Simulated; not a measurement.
# Ba2YOsO6: one candidate structure

Aim: relax Ba2YOsO6 from this start, structure listed in a database for this formula (Fm-3m, No. 225), and see where it ends.

Program: an electronic-structure code. Level of theory: DFT PBE, scalar-relativistic, plane waves, PAW. These are calculated values, not measurements.

**1. Starting point**

It takes space group Fm-3m (No. 225, cubic). The conventional cell has a = 8.467 Å, b = 8.467 Å, c = 8.467 Å, α = 90.00°, β = 90.00°, γ = 90.00°. Ba (site symmetry -43m) is surrounded by 12 O at 3.00 Å. Y (site symmetry m-3m) is surrounded by 6 O at 2.24 Å. Around Os (site symmetry m-3m) lie 6 O at 1.99 Å. O (site symmetry 4mm) is surrounded by 1 Os at 1.99 Å and 1 Y at 2.24 Å.

Coordinates:

```cif
data_structure
_symmetry_space_group_name_H-M 'P 1'
_symmetry_Int_Tables_number 1
_cell_length_a 5.9873
_cell_length_b 5.9873
_cell_length_c 5.9873
_cell_angle_alpha 60.000
_cell_angle_beta 60.000
_cell_angle_gamma 60.000
_cell_volume 151.77
loop_
_atom_site_label
_atom_site_type_symbol
_atom_site_fract_x
_atom_site_fract_y
_atom_site_fract_z
_atom_site_occupancy
Ba1 Ba 0.75000 0.75000 0.75000 1
Ba2 Ba 0.25000 0.25000 0.25000 1
Y1 Y 0.50000 0.50000 0.50000 1
Os1 Os 0.00000 0.00000 0.00000 1
O1 O 0.76502 0.76502 0.23498 1
O2 O 0.23498 0.76502 0.23498 1
O3 O 0.76502 0.23498 0.23498 1
O4 O 0.23498 0.23498 0.76502 1
O5 O 0.76502 0.23498 0.76502 1
O6 O 0.23498 0.76502 0.76502 1
```

**2. Quick check of gap, pressure and forces**

The input, input.yaml:

```yaml
crystal:
  lattice:
    - [0.0, 4.23369, 4.23369]
    - [4.23369, 0.0, 4.23369]
    - [4.23369, 4.23369, 0.0]
  atoms:
    - { symbol: Ba, position: [0.75, 0.75, 0.75] }
    - { symbol: Ba, position: [0.25, 0.25, 0.25] }
    - { symbol: "Y", position: [0.5, 0.5, 0.5] }
    - { symbol: Os, position: [0.0, 0.0, 0.0], spin: 1.0 }
    - { symbol: O, position: [0.765022, 0.765022, 0.234978] }
    - { symbol: O, position: [0.234978, 0.765022, 0.234978] }
    - { symbol: O, position: [0.765022, 0.234978, 0.234978] }
    - { symbol: O, position: [0.234978, 0.234978, 0.765022] }
    - { symbol: O, position: [0.765022, 0.234978, 0.765022] }
    - { symbol: O, position: [0.234978, 0.765022, 0.765022] }
basis:
  ecutwfc: 420
kpoints:
  mp_grid: { grid: [4, 4, 4] }
hamiltonian:
  xc: pbe
scf:
  occupations: { method: gaussian, width: 0.1 }
  lower_state_search: "off"
output:
  forces: true
  stress: true
  eigenvalues: true
  populations: true
magnetization:
  spin_polarized: true
```

Run with:

```console
$ dft run input.yaml --threads 1 --pin off --max-ram 2560MiB --backend cpu --events-out ev --progress --plain --runs-dir out
```

Log, cut to the lines that bear on the results:

```text
Warning: RAYON_NUM_THREADS=1 ignored (pool sized by the plan → 1); use --threads N
[...]
Pseudopotentials: kind: paw
Pseudopotential: Ba, paw, valence charge 10, recommended cutoff 420 eV (normal), Ba.paw
Pseudopotential: Y, paw, valence charge 11, recommended cutoff 420 eV (normal), Y.paw
Pseudopotential: Os, paw, valence charge 16, recommended cutoff 420 eV (normal), Os.paw
Pseudopotential: O, paw, valence charge 6, recommended cutoff 420 eV (normal), O.paw
Functional definition: PBE
[...]
Crystal: 10 atoms, lattice volume = 151.770 Å³
Basis set: ecut = 420 eV, 2975 PW (Γ), exchange–correlation on 90×90×90 points (8 copies of the dense FFT grid, shifted against one another)
[...]
  atom   7  O     -0.07581509     0.00000000     0.00000000
  atom   8  O      0.00000000    -0.00000000    -0.07581509
[...]
--- Stress (GPa, compression-positive) ---
       -2.103500      -0.000000      -0.000000
       -0.000000      -2.103500       0.000000
       -0.000000      -0.000000      -2.103500
  P = ⅓ Tr σ = -2.1035 GPa (-21.035 kbar)
--- Band table (eV; the first three rows and the last of 16) ---
[...]
--- Löwdin populations: 10 sites ---
  site symbol       q [e]    m [muB]
     0     Ba      8.2033     0.0131
     1     Ba      8.2033     0.0131
     2      Y     10.2180     0.0692
     3     Os     14.3123     1.8915
     4      O      6.8806     0.1413
     5      O      6.8806     0.1413
     6      O      6.8806     0.1413
     7      O      6.8806     0.1413
     8      O      6.8806     0.1413
     9      O      6.8806     0.1413
  spilling = 0.009391 (of n_electrons = 83.000000)
```

Run time: 4.4 s. Hardware: 1 thread of AMD EPYC 9R45 (Zen 5), shared host; peak memory 0.61 GiB.

Per atom:

| atom | moment in the atom's sphere (μB) | Löwdin electrons |
| --- | --- | --- |
| Ba1 | 0.01 | 8.20 |
| Ba2 | 0.01 | 8.20 |
| Y3 | 0.01 | 10.22 |
| Os4 | 1.30 | 14.31 |
| O5 | 0.11 | 6.88 |
| O6 | 0.11 | 6.88 |
| O7 | 0.11 | 6.88 |
| O8 | 0.11 | 6.88 |
| O9 | 0.11 | 6.88 |
| O10 | 0.11 | 6.88 |

The Löwdin counts miss 0.78 of the 83 electrons, which the atomic orbitals do not span, so they are no charges.

The probe gives pressure -2.1 GPa, largest force 0.08 eV/Å, gap on this mesh none (metal). The gap decides the next run's mesh: 8×8×8 points.

**3. The relaxation**

The input, input.yaml:

```yaml
crystal:
  lattice:
    - [0.0, 4.23369, 4.23369]
    - [4.23369, 0.0, 4.23369]
    - [4.23369, 4.23369, 0.0]
  atoms:
    - { symbol: Ba, position: [0.75, 0.75, 0.75] }
    - { symbol: Ba, position: [0.25, 0.25, 0.25] }
    - { symbol: "Y", position: [0.5, 0.5, 0.5] }
    - { symbol: Os, position: [0.0, 0.0, 0.0], spin: 1.43 }
    - { symbol: O, position: [0.765022, 0.765022, 0.234978], spin: 0.12 }
    - { symbol: O, position: [0.234978, 0.765022, 0.234978], spin: 0.12 }
    - { symbol: O, position: [0.765022, 0.234978, 0.234978], spin: 0.12 }
    - { symbol: O, position: [0.234978, 0.234978, 0.765022], spin: 0.12 }
    - { symbol: O, position: [0.765022, 0.234978, 0.765022], spin: 0.12 }
    - { symbol: O, position: [0.234978, 0.765022, 0.765022], spin: 0.12 }
basis:
  ecutwfc: 420
kpoints:
  mp_grid: { grid: [8, 8, 8] }
hamiltonian:
  xc: pbe
scf:
  occupations: { method: gaussian, width: 0.1 }
output:
  forces: true
  stress: true
  eigenvalues: true
  populations: true
magnetization:
  spin_polarized: true
relax:
  adjacent_minimum: "off"
  f_tol: 0.01
  max_steps: 80
  cell: { stress_tol: 0.05 }
```

Run with:

```console
$ dft run input.yaml --threads 1 --pin off --max-ram 2560MiB --backend cpu --events-out ev --progress --plain --runs-dir out
```

Log:

```text
Warning: RAYON_NUM_THREADS=1 ignored (pool sized by the plan → 1); use --threads N
Engine: dft, x86_64-unknown-linux-gnu
[... 6 set-up lines as earlier in the session ...]
  parameter kappa = 0.804
  parameter beta = 0.06672455060314922
  exchange = pbe_x(kappa = kappa, mu = beta*pi^2/3)
  correlation = pbe_c(beta = beta)
Crystal: 10 atoms, lattice volume = 151.770 Å³
Basis set: ecut = 420 eV, 2975 PW (Γ), exchange–correlation on 90×90×90 points (8 copies of the dense FFT grid, shifted against one another)
Bands: 53, of which v1, the nominal top of the filled ones, is band 42 counted from 1 (41 counted from 0)
Symmetry: 48 space group operations
Space group: Fm-3m (ITA 225), of the structure as read, at distance tolerance 5.3e-5 Å
Magnetic group: BNS 225.116 (UNI 1618), of the structure as read, at distance tolerance 5.3e-5 Å
k-points: 29 of 512
Non-local potential: Ba, projectors of the file, l = 0: 3, l = 1: 2, l = 2: 2, l = 3: 2
Non-local potential: Y, projectors of the file, l = 0: 3, l = 1: 2, l = 2: 2, l = 3: 1
Non-local potential: Os, projectors of the file, l = 0: 3, l = 1: 2, l = 2: 2, l = 3: 1
Non-local potential: O, projectors of the file, l = 0: 2, l = 1: 2, l = 2: 1
PAW form: soft (Blöchl's): semilocal exchange-correlation on the pseudo side does not see the compensation charge
PAW one-centre angular grid: Ba, 194 points (default); XC on 64 Gauss nodes
PAW one-centre angular grid: Y, 590 points (default); XC on 64 Gauss nodes
PAW one-centre angular grid: Os, 590 points (default); XC on 64 Gauss nodes
PAW one-centre angular grid: O, 110 points (default); XC on 64 Gauss nodes
Initial density: superposition of atomic densities (chi_scale 0.1, normalization cell, long waves kept (reshape's long-wave potential 0.01 eV rms))
Starting moments: Σ|m| = 2.15 μB on 7 of 10 sites
Initial wavefunctions: pseudopotential atomic-orbital guess
Functional: x = pbe(κ = 0.804, μ = 0.2195149727645171), c = pbe(β = 0.06672455060314922)
SCF iter   1: F=—  HF=-30545.406746 eV  |F-HF|=—  |Δ(HF+E_count)|=         —  Δρ=5.33e-2 (↑5.33e-2 ↓4.29e-2)  dr2=3.07e1  dr2_m=1.02e-1  M=1.361 μB ∫|m|=1.437 μB  β_m=0.30  ethr=3.10e-3  ⟨swp⟩=11.9  Hψ=15324  notcnv=0  defer=1
Mixer restart at iter 1: flushing history
preconditioner: auto → Kerker (q_TF=auto, 2.467 Å⁻¹)  [metal: Δε(μ)=0.015 eV  Ē_g=11.237 eV  σ=0.100 eV  W_gap=0.08  n_scr=50 (ndim 8)  ℏωp=23.9 eV  f_vac=0.000  D(μ)=3.55/eV (n_scr^D=14)]
spin=Collinear: Kerker preconditioning applied to the charge; magnetization (m = ρ↑ − ρ↓) channel mixes plain (no charge-response kernel on spin).
SCF iter   2: F=—  HF=-30542.388930 eV  |F-HF|=—  |Δ(HF+E_count)|=    3.02e0  Δρ=2.96e-2 (↑2.96e-2 ↓2.38e-2)  dr2=1.25e1  dr2_m=4.68e-2  M=1.468 μB ∫|m|=1.518 μB  β_m=0.50  ethr=3.10e-3  ⟨swp⟩=3.5  Hψ=5580  notcnv=0  defer=202
SCF iter   3: F=—  HF=-30545.553358 eV  |F-HF|=—  |Δ(HF+E_count)|=    3.16e0  Δρ=1.17e-2 (↑1.17e-2 ↓1.03e-2)  dr2=1.07e0  dr2_m=1.83e-2  M=1.737 μB ∫|m|=1.766 μB  β_m=0.69  ethr=3.10e-3  ⟨swp⟩=6.8  Hψ=9882  notcnv=0  defer=199
SCF iter   4: F=—  HF=-30546.749440 eV  |F-HF|=—  |Δ(HF+E_count)|=    1.20e0  Δρ=5.59e-3 (↑5.59e-3 ↓3.90e-3)  dr2=6.43e-2  dr2_m=1.76e-2  M=2.098 μB ∫|m|=2.126 μB  β_m=0.85  ethr=1.29e-3  ⟨swp⟩=4.8  Hψ=7140  notcnv=0  defer=201
SCF iter   5: F=—  HF=-30546.917244 eV  |F-HF|=—  |Δ(HF+E_count)|=         —  Δρ=9.13e-3 (↑9.13e-3 ↓8.29e-3)  dr2=1.75e-2  dr2_m=1.02e-1  M=2.860 μB ∫|m|=2.902 μB  β_m=0.85  ethr=7.74e-5  ⟨swp⟩=2.7  Hψ=6106  notcnv=0  defer=198
Mixer restart at iter 5: flushing history
SCF iter   6: F=—  HF=-30546.909935 eV  |F-HF|=—  |Δ(HF+E_count)|=   7.31e-3  Δρ=3.12e-3 (↑2.69e-3 ↓3.12e-3)  dr2=4.09e-3  dr2_m=1.09e-2  M=2.943 μB ∫|m|=3.006 μB  β_m=0.92  ethr=2.10e-5  ⟨swp⟩=2.4  Hψ=5798  notcnv=0  defer=205
SCF iter   7: F=—  HF=-30546.909738 eV  |F-HF|=—  |Δ(HF+E_count)|=   1.96e-4  Δρ=4.60e-4 (↑4.06e-4 ↓4.60e-4)  dr2=1.24e-3  dr2_m=1.20e-5  M=2.966 μB ∫|m|=3.041 μB  β_m=0.89  ethr=4.93e-6  ⟨swp⟩=2.1  Hψ=5456  notcnv=0  defer=205
SCF iter   8: F=—  HF=-30546.909539 eV  |F-HF|=—  |Δ(HF+E_count)|=   2.00e-4  Δρ=2.22e-4 (↑2.22e-4 ↓1.98e-4)  dr2=3.27e-4  dr2_m=3.78e-6  M=2.966 μB ∫|m|=3.042 μB  β_m=0.93  ethr=1.50e-6  ⟨swp⟩=2.1  Hψ=5183  notcnv=0  defer=205
SCF iter   9: F=—  HF=-30546.909575 eV  |F-HF|=—  |Δ(HF+E_count)|=   3.61e-5  Δρ=8.18e-5 (↑8.01e-5 ↓8.18e-5)  dr2=6.97e-5  dr2_m=1.21e-6  M=2.965 μB ∫|m|=3.041 μB  β_m=0.96  ethr=3.94e-7  ⟨swp⟩=2.0  Hψ=4818  notcnv=0  defer=205
SCF iter  10: F=—  HF=-30546.909505 eV  |F-HF|=—  |Δ(HF+E_count)|=   6.98e-5  Δρ=3.04e-5 (↑2.35e-5 ↓3.04e-5)  dr2=1.10e-5  dr2_m=1.19e-7  M=2.965 μB ∫|m|=3.041 μB  β_m=0.98  ethr=8.39e-8  ⟨swp⟩=2.1  Hψ=4754  notcnv=0  defer=205
SCF iter  11: F=—  HF=-30546.909502 eV  |F-HF|=—  |Δ(HF+E_count)|=   2.79e-6  Δρ=1.01e-5 (↑5.44e-6 ↓1.01e-5)  dr2=6.99e-7  dr2_m=2.35e-8  M=2.965 μB ∫|m|=3.041 μB  β_m=0.99  ethr=1.32e-8  ⟨swp⟩=2.2  Hψ=4757  notcnv=0  defer=205
SCF iter  12: F=—  HF=-30546.909502 eV  |F-HF|=—  |Δ(HF+E_count)|=   1.37e-7  Δρ=2.13e-6 (↑1.96e-6 ↓2.13e-6)  dr2=4.43e-8  dr2_m=6.05e-10  M=2.965 μB ∫|m|=3.041 μB  β_m=1.00  ethr=8.43e-10  ⟨swp⟩=2.1  Hψ=5320  notcnv=0  defer=205
iter 13 did not close the SCF: its close was put off until two iterations running show no level that it waits for move by more than its bar (scf_convergence_deferred on its scf_iter line)
SCF iter  13: F=-30546.909502 eV  HF=-30546.909502 eV  |F-HF|=9.93e-10  |Δ(HF+E_count)|=   8.96e-9  Δρ=7.27e-7 (↑7.27e-7 ↓4.39e-7)  dr2=2.01e-9  dr2_m=1.80e-10  M=2.965 μB ∫|m|=3.041 μB  β_m=1.00  ethr=5.34e-11  ⟨swp⟩=13.2  Hψ=16322  notcnv=0
iter 14 did not close the SCF: its close was put off until two iterations running show no level that it waits for move by more than its bar (scf_convergence_deferred on its scf_iter line)
SCF iter  14: F=-30546.909502 eV  HF=-30546.909502 eV  |F-HF|=1.13e-10  |Δ(HF+E_count)|=   1.61e-9  Δρ=1.46e-7 (↑1.46e-7 ↓1.34e-7)  dr2=1.37e-10  dr2_m=2.39e-12  M=2.965 μB ∫|m|=3.041 μB  β_m=1.00  ethr=2.43e-12  ⟨swp⟩=1.2  Hψ=8312  notcnv=0
SCF iter  15: F=-30546.909502 eV  HF=-30546.909502 eV  |F-HF|=3.64e-12  |Δ(HF+E_count)|=  1.35e-10  Δρ=3.76e-8 (↑3.20e-8 ↓3.76e-8)  dr2=8.19e-12  dr2_m=1.35e-13  M=2.965 μB ∫|m|=3.041 μB  ethr=1.00e-12  ⟨swp⟩=1.2  Hψ=6403  notcnv=0
SCF 1 converged in 15 iterations: F = -30546.909502 eV  dr2 = 8.19e-12
relax step   1: F+E_penalty+E_count = -30546.90950195 eV  Δ(F+E_penalty+E_count) = +0.000e0 eV  max|allowed force component| = 6.609e-2 eV/Å  Δτ_max = 0.0000 Å  P = -2.034 GPa  Ω = 151.770 Å³  (15 SCF iters, dr2 threshold 1.00e-7 eV, accepted)
[... from here on, the SCF cycles and remarks between the steps are left out ...]
relax step   2: F+E_penalty+E_count = -30546.92784437 eV  Δ(F+E_penalty+E_count) = -1.834e-2 eV  max|allowed force component| = 9.734e-2 eV/Å  Δτ_max = 0.0046 Å  P = +1.096 GPa  Ω = 148.406 Å³  energy of the carried Pulay correction = +1.011e-2 eV  (9 SCF iters, dr2 threshold 1.00e-6 eV, accepted)
relax step   3: F+E_penalty+E_count = -30546.92938126 eV  Δ(F+E_penalty+E_count) = -1.537e-3 eV  max|allowed force component| = 1.828e-2 eV/Å  Δτ_max = 0.0037 Å  P = -0.050 GPa  Ω = 149.669 Å³  energy of the carried Pulay correction = +6.288e-3 eV  (7 SCF iters, dr2 threshold 1.00e-6 eV, accepted)
relax step   4: F+E_penalty+E_count = -30546.92948642 eV  Δ(F+E_penalty+E_count) = -1.052e-4 eV  max|allowed force component| = 4.131e-3 eV/Å  Δτ_max = 0.0004 Å  P = -0.012 GPa  Ω = 149.645 Å³  energy of the carried Pulay correction = +6.362e-3 eV  (7 SCF iters, dr2 threshold 2.09e-8 eV, accepted)
relax step   5: F+E_penalty+E_count = -30546.92380369 eV  Δ(F+E_penalty+E_count) = +5.683e-3 eV  max|allowed force component| = 4.209e-3 eV/Å  Δτ_max = 0.0000 Å  P = -0.083 GPa  Ω = 149.645 Å³  stress off target by 8.29e-2 GPa  SCF on the basis re-selected at this cell (its energy is not comparable with the rows above)  (10 SCF iters)
relax step   6: F+E_penalty+E_count = -30546.92406952 eV  Δ(F+E_penalty+E_count) = -2.658e-4 eV  max|allowed force component| = 1.595e-4 eV/Å  Δτ_max = 0.0000 Å  P = -0.001 GPa  Ω = 149.563 Å³  energy of the carried Pulay correction = +2.439e-4 eV  (7 SCF iters, dr2 threshold 1.72e-8 eV, accepted)
relax step   7: F+E_penalty+E_count = -30546.92369334 eV  Δ(F+E_penalty+E_count) = +3.762e-4 eV  max|allowed force component| = 1.627e-4 eV/Å  Δτ_max = 0.0000 Å  P = -0.003 GPa  Ω = 149.563 Å³  stress off target by 3.00e-3 GPa  SCF on the basis re-selected at this cell (its energy is not comparable with the rows above)  (7 SCF iters)
basis re-selected at this cell: Δ(F+E_penalty+E_count) = +3.762e-4 eV, ΔP = -0.002 GPa vs the last step (what re-selecting the basis moved, of the pressure what is left beyond the Pulay correction that the steps carried, after the strain that the cell walked since its last selection, with what the two solves' SCF thresholds leave and, on support functions, any second-order correction that the steps lacked; it is no measure of the basis error at this ecutwfc). This SCF's stress stands 3.00e-3 GPa from its target on what of the cell is left free (relax.cell.stress_tol is 5.00e-2 GPa) and its largest allowed force component is 1.63e-4 eV/Å (relax.f_tol is 1.00e-2 eV/Å): within both
SCF converged after 7 iterations
Magnetization: 2.9517 μB (42.9759 up, 40.0241 down)
Absolute magnetization: 3.0315 μB (∫|ρ↑−ρ↓|, with the PAW one-centre terms)
Spin contamination: 0.0068 ħ² per cell (⟨S²⟩ above its minimum at these occupations)
Per-site moments (μB) at R_I (Å): [(0.014517297823308085, 1.2299737774127892), (0.014517297823308004, 1.2299737774127892), (0.011470460104967536, 0.9209635554512268), (1.3035920931220162, 0.8169256953584524), (0.11079506761202866, 0.8169256953584526), (0.11079506761202879, 0.8169256953584528), (0.11079506761202867, 0.8169256953584528), (0.11079506761202873, 0.8169256953584526), (0.11079506761202865, 0.8169256953584524), (0.11079506761202876, 0.8169256953584524)]
Free energy (F): -30546.923693 eV
Harris-Foulkes:  -30546.923693 eV  (|F-HF|=3.64e-11)
Internal energy: -30546.918801 eV  (E = F + TS)
E sigma→0 (E₀):  -30546.921247 eV
Entropy (-TS):   -0.004893 eV (-0.489 meV/atom)
Fermi energy:    11.527670 eV
--- Per-component energies (eV) ---
  E_band       = -331.358244
  E_kinetic    = 2254.956702
  E_local      = -4878.942444  (includes V_loc(G=0)·N_el)
  E_nonlocal   = 449.460935
  E_hartree    = 1856.857736
  E_xc         = -1222.816643
  E_vxc        = -1324.370227  (∫ρ·V_xc dr)
  E_paw        = -23235.624078  (= ΣΔE_a)
  E_vpaw       = -546.193032  (= ΣTr[D̂ρ^β])
  E_aug_tail   = 0.014556  (compensation charges beyond the density's cutoff)
  E_ewald      = -5770.825563
  E_smearing   = -0.004893  (= −TS)
  E_closure    = -0.000000  (closes the sum)
  Σ components = -30546.923693   (vs F -30546.923693, Δ=0.00e0)
--- Forces (eV/Å), atoms counted from 1 ---
  atom   1  Ba     0.00000000    -0.00000000     0.00000000
  atom   2  Ba    -0.00000000     0.00000000     0.00000000
  atom   3  Y      0.00000000    -0.00000000     0.00000000
  atom   4  Os     0.00000000    -0.00000000     0.00000000
  atom   5  O     -0.00000000    -0.00000000    -0.00016273
  atom   6  O      0.00000000     0.00016273     0.00000000
  atom   7  O      0.00016273     0.00000000     0.00000000
  atom   8  O      0.00000000     0.00000000     0.00016273
  atom   9  O     -0.00000000    -0.00016273     0.00000000
  atom  10  O     -0.00016273    -0.00000000    -0.00000000
  max |Σ_I F_I| component: 4.46e-18 eV/Å
--- Stress (GPa, compression-positive) ---
       -0.002997      -0.000000      -0.000000
       -0.000000      -0.002997      -0.000000
       -0.000000      -0.000000      -0.002997
  P = ⅓ Tr σ = -0.0030 GPa (-0.030 kbar)
--- Band table (eV; the first three rows and the last of 58) ---
  k-point 0 ↑: bands = ["-76.7191", "-36.2264", "-36.2264", "-36.2264", "-29.8882", "-15.5278", "-15.4045", "-10.4094", "-10.4094", "-10.4094", "-7.2665", "-6.6968", "-6.6968", "-5.8326", "-5.8326", "-5.8326", "-1.1349", "-1.1349", "-1.1349", "-0.6548", "-0.6548", "-0.6548", "4.8283", "4.8283", "4.9916", "5.9424", "5.9424", "5.9424", "7.6597", "7.6597", "7.6597", "8.5741", "8.5741", "8.5741", "9.2128", "9.2128", "9.2128", "9.5504", "9.5504", "9.5504", "10.5704", "10.5704", "10.5704", "14.3201", "14.3201", "14.8689", "14.8689", "15.3504", "15.7570", "15.7570", "15.7570", "15.7754", "15.7754"]
[... 3 lines left out ...]
--- Relaxed structure (5 steps of the walk, 5 accepted, 2 SCFs on fresh bases) ---
  F+E_penalty+E_count = -30546.92369334 eV   max|allowed force component| = 1.627e-4 eV/Å   (the final SCF, on the basis selected at the relaxed cell)
  cell:  # Å, volume = 149.5631 Å³
    - [-3.582677701429189e-34, 4.213064850447708, 4.213064850447708]
    - [4.213064850447708, -8.041139748613876e-34, 4.213064850447708]
    - [4.213064850447708, 4.213064850447708, -9.044285358389674e-34]
  atoms:
    - { symbol: Ba, position: [0.75, 0.75, 0.75] }
    - { symbol: Ba, position: [0.25, 0.25, 0.25] }
    - { symbol: Y, position: [0.5, 0.5, 0.5] }
    - { symbol: Os, position: [-1.2612391789410935e-19, -4.673627414350219e-20, 6.722340801462686e-20] }
    - { symbol: O, position: [0.7649661234230408, 0.7649661234230408, 0.23503387657695918] }
    - { symbol: O, position: [0.23503387657695923, 0.7649661234230407, 0.2350338765769593] }
    - { symbol: O, position: [0.7649661234230407, 0.23503387657695923, 0.2350338765769593] }
    - { symbol: O, position: [0.23503387657695923, 0.23503387657695923, 0.7649661234230407] }
    - { symbol: O, position: [0.7649661234230408, 0.23503387657695918, 0.7649661234230409] }
    - { symbol: O, position: [0.23503387657695918, 0.7649661234230408, 0.7649661234230409] }
--- Löwdin populations: 10 sites ---
  site symbol       q [e]    m [muB]
     0     Ba      8.2003     0.0135
     1     Ba      8.2003     0.0135
     2      Y     10.2314     0.0758
     3     Os     14.3054     1.9156
     4      O      6.8801     0.1435
     5      O      6.8801     0.1435
     6      O      6.8801     0.1435
     7      O      6.8801     0.1435
     8      O      6.8801     0.1435
     9      O      6.8801     0.1435
  spilling = 0.009426 (of n_electrons = 83.000000)
```

Wall time 73 s (1 thread of AMD EPYC 9R45 (Zen 5), shared host); peak memory 0.81 GiB.

Step by step:

```
step  energy from step 1 (eV/cell)  largest force component (eV/Å)  pressure (GPa)  volume (Å³)
   1                        0.0000                          0.0661           -2.03       151.77
   2                       -0.0183                          0.0973            1.10       148.41
   3                       -0.0199                          0.0183           -0.05       149.67
   4                       -0.0200                          0.0041           -0.01       149.64
   5                       -0.0143                          0.0042           -0.08       149.64
   6                       -0.0146                          0.0002            0.00       149.56
   7                       -0.0142                          0.0002            0.00       149.56
```

Step 1 is the start. Steps 5, 7 each repeat the geometry before them on a plane-wave basis chosen anew, so the energy can jump there without any move.

Lengths and angles in the start's conventional setting:

|  | before | after | change |
| --- | --- | --- | --- |
| a (Å) | 8.467 | 8.426 | -0.5 % |
| b (Å) | 8.467 | 8.426 | -0.5 % |
| c (Å) | 8.467 | 8.426 | -0.5 % |
| volume (Å³/atom) | 15.18 | 14.96 | -1.5 % |
| shortest distance (Å) | 1.990 | 1.980 | -0.5 % |
| space group (0.01 Å) | Fm-3m | Fm-3m | same |

The run keeps the 48 symmetry operations of the start, so it could not have lowered the symmetry.

Per atom:

| atom | moment in the atom's sphere (μB) | Löwdin electrons |
| --- | --- | --- |
| Ba1 | 0.01 | 8.20 |
| Ba2 | 0.01 | 8.20 |
| Y3 | 0.01 | 10.23 |
| Os4 | 1.30 | 14.31 |
| O5 | 0.11 | 6.88 |
| O6 | 0.11 | 6.88 |
| O7 | 0.11 | 6.88 |
| O8 | 0.11 | 6.88 |
| O9 | 0.11 | 6.88 |
| O10 | 0.11 | 6.88 |

The Löwdin counts miss 0.78 of the 83 electrons, which the atomic orbitals do not span, so they are no charges.

(Continued in part 2 of 2.)
